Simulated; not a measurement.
**Na3HSe (Pm-3m): the volume at zero pressure**

Where does the pressure of Na3HSe (Pm-3m) vanish?

Computed with an electronic-structure code (DFT PBE, scalar-relativistic, plane waves, PAW, unless a step's input says otherwise).

**The experiment to reproduce.**

From “Hydride-based antiperovskites with soft anionic sublattices as fast alkali ionic conductors”, 2021, pmc:7794446, for a powder of Na3HSe at 300 K: lattice constant a 4.55901 ± 0.00007 Å.

The runs below are set against these values where they give the same quantity.

## 1. The structure to begin with

The structure is cubic, space group Pm-3m (No. 221). The conventional cell has a = 4.559 Å, b = 4.559 Å, c = 4.559 Å, α = 90.00°, β = 90.00°, γ = 90.00°. Na (site symmetry 4/mmm) is surrounded by 2 H at 2.28 Å and 8 Na at 3.22 Å and 4 Se at 3.22 Å. H (site symmetry m-3m) has 6 Na at 2.28 Å as nearest neighbours. Se (site symmetry m-3m) is surrounded by 12 Na at 3.22 Å.

Structure file:

```
CELL_PARAMETERS angstrom
4.55901 0.00000 0.00000
0.00000 4.55901 0.00000
0.00000 0.00000 4.55901
ATOMIC_POSITIONS crystal
Na 0.00000 0.50000 0.50000
Na 0.50000 0.00000 0.50000
Na 0.50000 0.50000 0.00000
H 0.50000 0.50000 0.50000
Se 0.00000 0.00000 0.00000
```

## 2. First run, at the start cell

Contents of input.yaml:

```yaml
crystal:
  lattice:
    - [4.55901, 0.0, 0.0]
    - [0.0, 4.55901, 0.0]
    - [0.0, 0.0, 4.55901]
  atoms:
    - { symbol: Na, position: [0.0, 0.5, 0.5] }
    - { symbol: Na, position: [0.5, 0.0, 0.5] }
    - { symbol: Na, position: [0.5, 0.5, 0.0] }
    - { symbol: H, position: [0.5, 0.5, 0.5] }
    - { symbol: Se, position: [0.0, 0.0, 0.0] }
basis:
  ecutwfc: 420
  ecutrho_ratio: 4
kpoints:
  mp_grid: { grid: [6, 6, 6] }
hamiltonian:
  xc: pbe
  pseudopotentials: { kind: paw, frozen_core: stored }
scf:
  occupations: { method: gaussian, width: 0.05 }
output:
  forces: true
  stress: true
  eigenvalues: true
```

Started as:

```
> dft run input.yaml --threads 1 --pin off --max-ram 2560MiB --backend cpu --events-out ev --progress --plain --runs-dir out
```

What it wrote (excerpt; [...] marks lines left out):

```text
Warning: RAYON_NUM_THREADS=1 ignored (pool sized by the plan → 1); use --threads N
[...]
Pseudopotentials: kind: paw
Pseudopotential: Na, paw, valence charge 9, recommended cutoff 420 eV (normal), Na.paw
Pseudopotential: H, paw, valence charge 1, recommended cutoff 420 eV (normal), H.paw
Pseudopotential: Se, paw, valence charge 16, recommended cutoff 420 eV (normal), Se.paw
Functional definition: PBE
[...]
Crystal: 5 atoms, lattice volume = 94.757 Å³
Basis set: ecut = 420 eV, 1863 PW (Γ), exchange–correlation on 64×64×64 points (8 copies of the dense FFT grid, shifted against one another)
Bands: 27, of which v1, the nominal top of the filled ones, is band 22 counted from 1 (21 counted from 0)
Symmetry: 48 space group operations
Space group: Pm-3m (ITA 221), of the structure as read, at distance tolerance 4.6e-5 Å
k-points: 20 of 216
[...]
SCF iter   1: F=—  HF=-9947.656785 eV  |F-HF|=—  |Δ(HF+E_count)|=         —  Δρ=1.02e-3  dr2=2.10e-3  ethr=1.77e-3  ⟨swp⟩=6.5  Hψ=2160  notcnv=0
[...]
SCF iter   7: F=-9947.655556 eV  HF=-9947.655556 eV  |F-HF|=1.77e-8  |Δ(HF+E_count)|=   8.07e-8  Δρ=3.11e-6  dr2=1.83e-8  ethr=2.27e-10  ⟨swp⟩=4.3  Hψ=1686  notcnv=0
[...]
SCF converged after 7 iterations
Free energy (F): -9947.655556 eV
[...]
E sigma→0 (E₀):  -9947.655556 eV
Fermi energy:    4.867720 eV
[...]
--- Forces (eV/Å), atoms counted from 1 ---
  atom   1  Na     0.00000000    -0.00000000     0.00000000
  atom   2  Na    -0.00000000    -0.00000000    -0.00000000
  atom   3  Na     0.00000000    -0.00000000     0.00000000
  atom   4  H      0.00000000     0.00000000     0.00000000
  atom   5  Se    -0.00000000    -0.00000000    -0.00000000
[...]
--- Stress (GPa, compression-positive) ---
       -0.192540       0.000000       0.000000
       -0.000000      -0.192540      -0.000000
        0.000000      -0.000000      -0.192540
  P = ⅓ Tr σ = -0.1925 GPa (-1.925 kbar)
--- Band table (eV; the first three rows and the last of 20) ---
  k-point 0: bands = ["-47.5807", "-47.5666", "-47.5666", "-41.8868", "-41.8868", "-41.8868", "-41.8861", "-41.8861", "-19.5479", "-19.5479", "-19.5479", "-19.4850", "-19.4850", "-19.4850", "-19.4476", "-19.4476", "-19.4476", "-7.1816", "0.7563", "3.1749", "3.1749", "3.1749", "7.7525", [...]
[...]
```

Run time: 5.2 s. Hardware: 1 thread of Arm Neoverse N1, shared host; peak memory 0.34 GiB.

Read off: volume 18.951 Å³/atom, pressure -0.19 GPa, gap on the mesh 2.76 eV.

## 3. A new volume, run 2

Changes to input.yaml since step 2:

```diff
@@ -2,5 +2,5 @@
   lattice:
-    - [4.55901, 0.0, 0.0]
-    - [0.0, 4.55901, 0.0]
-    - [0.0, 0.0, 4.55901]
+    - [4.552923197, 0.0, 0.0]
+    - [0.0, 4.552923197, 0.0]
+    - [0.0, 0.0, 4.552923197]
   atoms:
```

Started as:

```
> dft run input.yaml --threads 1 --pin off --max-ram 2560MiB --backend cpu --events-out ev --progress --plain --runs-dir out
```

What it wrote (excerpt; [...] marks lines left out):

```text
Warning: RAYON_NUM_THREADS=1 ignored (pool sized by the plan → 1); use --threads N
[...]
[... 5 set-up lines as earlier in the session ...]
[...]
Crystal: 5 atoms, lattice volume = 94.378 Å³
Basis set: ecut = 420 eV, 1839 PW (Γ), exchange–correlation on 64×64×64 points (8 copies of the dense FFT grid, shifted against one another)
Bands: 27, of which v1, the nominal top of the filled ones, is band 22 counted from 1 (21 counted from 0)
[... 2 set-up lines as earlier in the session ...]
k-points: 20 of 216
[...]
SCF iter   1: F=—  HF=-9947.657112 eV  |F-HF|=—  |Δ(HF+E_count)|=         —  Δρ=1.02e-3  dr2=2.00e-3  ethr=1.77e-3  ⟨swp⟩=6.4  Hψ=2146  notcnv=0
[...]
SCF iter   7: F=-9947.655884 eV  HF=-9947.655884 eV  |F-HF|=1.42e-8  |Δ(HF+E_count)|=   6.47e-8  Δρ=2.85e-6  dr2=1.45e-8  ethr=2.27e-10  ⟨swp⟩=4.2  Hψ=1622  notcnv=0
[...]
SCF converged after 7 iterations
Free energy (F): -9947.655884 eV
[...]
E sigma→0 (E₀):  -9947.655884 eV
Fermi energy:    4.903118 eV
[...]
--- Forces (eV/Å), atoms counted from 1 ---
  atom   1  Na     0.00000000    -0.00000000    -0.00000000
  atom   2  Na     0.00000000    -0.00000000     0.00000000
  atom   3  Na    -0.00000000     0.00000000    -0.00000000
  atom   4  H      0.00000000    -0.00000000     0.00000000
  atom   5  Se    -0.00000000     0.00000000     0.00000000
[...]
--- Stress (GPa, compression-positive) ---
       -0.087302       0.000000       0.000000
        0.000000      -0.087302       0.000000
        0.000000       0.000000      -0.087302
  P = ⅓ Tr σ = -0.0873 GPa (-0.873 kbar)
--- Band table (eV; the first three rows and the last of 20) ---
[... band rows left out ...]
[...]
```

It took 5.2 s on 1 thread of Arm Neoverse N1, shared host; peak memory 0.34 GiB.

In short: volume 18.876 Å³/atom, pressure -0.09 GPa, mesh gap 2.77 eV.

## 4. A new volume, run 3

Changes to input.yaml since step 3:

```diff
@@ -2,5 +2,5 @@
   lattice:
-    - [4.552923197, 0.0, 0.0]
-    - [0.0, 4.552923197, 0.0]
-    - [0.0, 0.0, 4.552923197]
+    - [4.5479618309, 0.0, 0.0]
+    - [0.0, 4.5479618309, 0.0]
+    - [0.0, 0.0, 4.5479618309]
   atoms:
```

Started as:

```
> dft run input.yaml --threads 1 --pin off --max-ram 2560MiB --backend cpu --events-out ev --progress --plain --runs-dir out
```

What it wrote (excerpt; [...] marks lines left out):

```text
Warning: RAYON_NUM_THREADS=1 ignored (pool sized by the plan → 1); use --threads N
[...]
[... 5 set-up lines as earlier in the session ...]
[...]
Crystal: 5 atoms, lattice volume = 94.070 Å³
Basis set: ecut = 420 eV, 1839 PW (Γ), exchange–correlation on 64×64×64 points (8 copies of the dense FFT grid, shifted against one another)
Bands: 27, of which v1, the nominal top of the filled ones, is band 22 counted from 1 (21 counted from 0)
[... 1 set-up line as earlier in the session ...]
Space group: Pm-3m (ITA 221), of the structure as read, at distance tolerance 4.5e-5 Å
k-points: 20 of 216
[...]
SCF iter   1: F=—  HF=-9947.657179 eV  |F-HF|=—  |Δ(HF+E_count)|=         —  Δρ=9.65e-4  dr2=1.70e-3  ethr=1.77e-3  ⟨swp⟩=6.3  Hψ=2156  notcnv=0
[...]
SCF iter   7: F=-9947.655969 eV  HF=-9947.655969 eV  |F-HF|=3.33e-9  |Δ(HF+E_count)|=   5.27e-9  Δρ=1.40e-6  dr2=2.65e-9  ethr=2.27e-10  ⟨swp⟩=3.8  Hψ=1527  notcnv=0
[...]
SCF converged after 7 iterations
Free energy (F): -9947.655969 eV
[...]
E sigma→0 (E₀):  -9947.655969 eV
Fermi energy:    4.932164 eV
[...]
--- Forces (eV/Å), atoms counted from 1 ---
  atom   1  Na     0.00000000     0.00000000    -0.00000000
  atom   2  Na     0.00000000    -0.00000000    -0.00000000
  atom   3  Na     0.00000000     0.00000000     0.00000000
  atom   4  H      0.00000000    -0.00000000     0.00000000
  atom   5  Se     0.00000000     0.00000000     0.00000000
[...]
--- Stress (GPa, compression-positive) ---
       -0.000204      -0.000000       0.000000
        0.000000      -0.000204       0.000000
        0.000000       0.000000      -0.000204
  P = ⅓ Tr σ = -0.0002 GPa (-0.002 kbar)
--- Band table (eV; the first three rows and the last of 20) ---
[... band rows left out ...]
[...]
```

Wall time 5.1 s (1 thread of Arm Neoverse N1, shared host); peak memory 0.34 GiB.

Read off: volume 18.814 Å³/atom, pressure 0.00 GPa, gap on the mesh 2.78 eV.

## 5. The runs together

```tsv
run	functional	volume (Å³/atom)	pressure (GPa)	energy from the first of its functional (meV/atom)	k mesh
1	PBE	18.951	-0.19	0.0	6×6×6
2	PBE	18.876	-0.09	-0.1	6×6×6
3	PBE	18.814	0.00	-0.1	6×6×6
```

## 6. Results

| quantity | value |
| --- | --- |
| volume | 18.814 Å³/atom |
| pressure | 0.00 GPa |
| conventional cell | a = 4.548 Å, b = 4.548 Å, c = 4.548 Å, α = 90.00°, β = 90.00°, γ = 90.00° |
| gap on the mesh | 2.78 eV |

What this shows: The volume went from 18.95 to 18.81 Å³/atom (-0.7 %), where 0.00 GPa is left. Against the measured lattice constant a of Na3HSe, 4.55901 Å (300 K; powder; “Hydride-based antiperovskites with soft anionic sublattices as fast alkali ionic conductors”, 2021, pmc:7794446), the calculated 4.548 Å is off by -0.2 %. The calculation has no thermal expansion or zero-point motion.

The gaps are Kohn-Sham values of a semilocal functional, not quasiparticle or optical gaps. Such gaps usually fall short of the measured ones.
